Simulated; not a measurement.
TiClO:

```
CELL_PARAMETERS angstrom
3.24480 0.00000 0.00000
0.00000 3.63840 0.00000
0.00000 0.00000 8.03000
ATOMIC_POSITIONS crystal
Ti 0.50000 0.00000 0.87800
Ti 0.00000 0.50000 0.12200
Cl 0.00000 0.00000 0.68000
Cl 0.50000 0.50000 0.32000
O 0.00000 0.00000 0.06500
O 0.50000 0.50000 0.93500
```

The cell isn't the ideal one: strained by -4 %.

```yaml
Program: an electronic-structure code
Task: relaxation of the atoms
Functional: PBE
Potentials_or_basis: built-in PAW
Cutoff: "420 eV (not typed: the program's choice for these potentials)"
k_mesh: 6 × 5 × 3
Occupations: fermi-dirac, width 0.05 eV
Spin: no spin polarisation
```

At the start: volume 15.80 Å³/atom.

Q: Where does the relaxation end?

A: Over 7 steps the energy falls by 55.0 meV/atom; space group Pmmn (No. 59, to 0.05 Å).

The path:
| step | energy change (eV) | largest force (eV/Å) |
| --- | --- | --- |
| 1 | 0.0000 | 2.0325 |
| 2 | -0.3212 | 0.1987 |
| 3 | -0.3284 | 0.1124 |
| 4 | -0.3294 | 0.1047 |
| 5 | -0.3298 | 0.0470 |
| 6 | -0.3300 | 0.0007 |
| 7 | -0.3300 | 0.0007 |

Final structure:
```yaml
crystal:
  lattice:
    - [3.24480, 0.00000, 0.00000]
    - [0.00000, 3.63840, 0.00000]
    - [0.00000, 0.00000, 8.03000]
  atoms:
    - { symbol: Ti, position: [0.50000, 0.00000, 0.87221] }
    - { symbol: Ti, position: [0.00000, 0.50000, 0.12779] }
    - { symbol: Cl, position: [0.00000, 0.00000, 0.65628] }
    - { symbol: Cl, position: [0.50000, 0.50000, 0.34372] }
    - { symbol: O, position: [0.00000, 0.00000, 0.06124] }
    - { symbol: O, position: [0.50000, 0.50000, 0.93876] }
```

Caveat: this functional lacks dispersion, which binds the layers, so the pressure and a relaxed spacing across them are unreliable; the thresholds are loose for stress.

The PBE relaxation behind this (6 atoms in its input) took 14 s on 2 threads of Arm Neoverse V2, with a peak memory of 0.4 GiB. Launch command: `dft run input.yaml --threads 2 --pin off --max-ram 5632MiB --backend cpu --events-out ev --progress --plain --runs-dir out`. The host was shared with other jobs. The program was a development build.
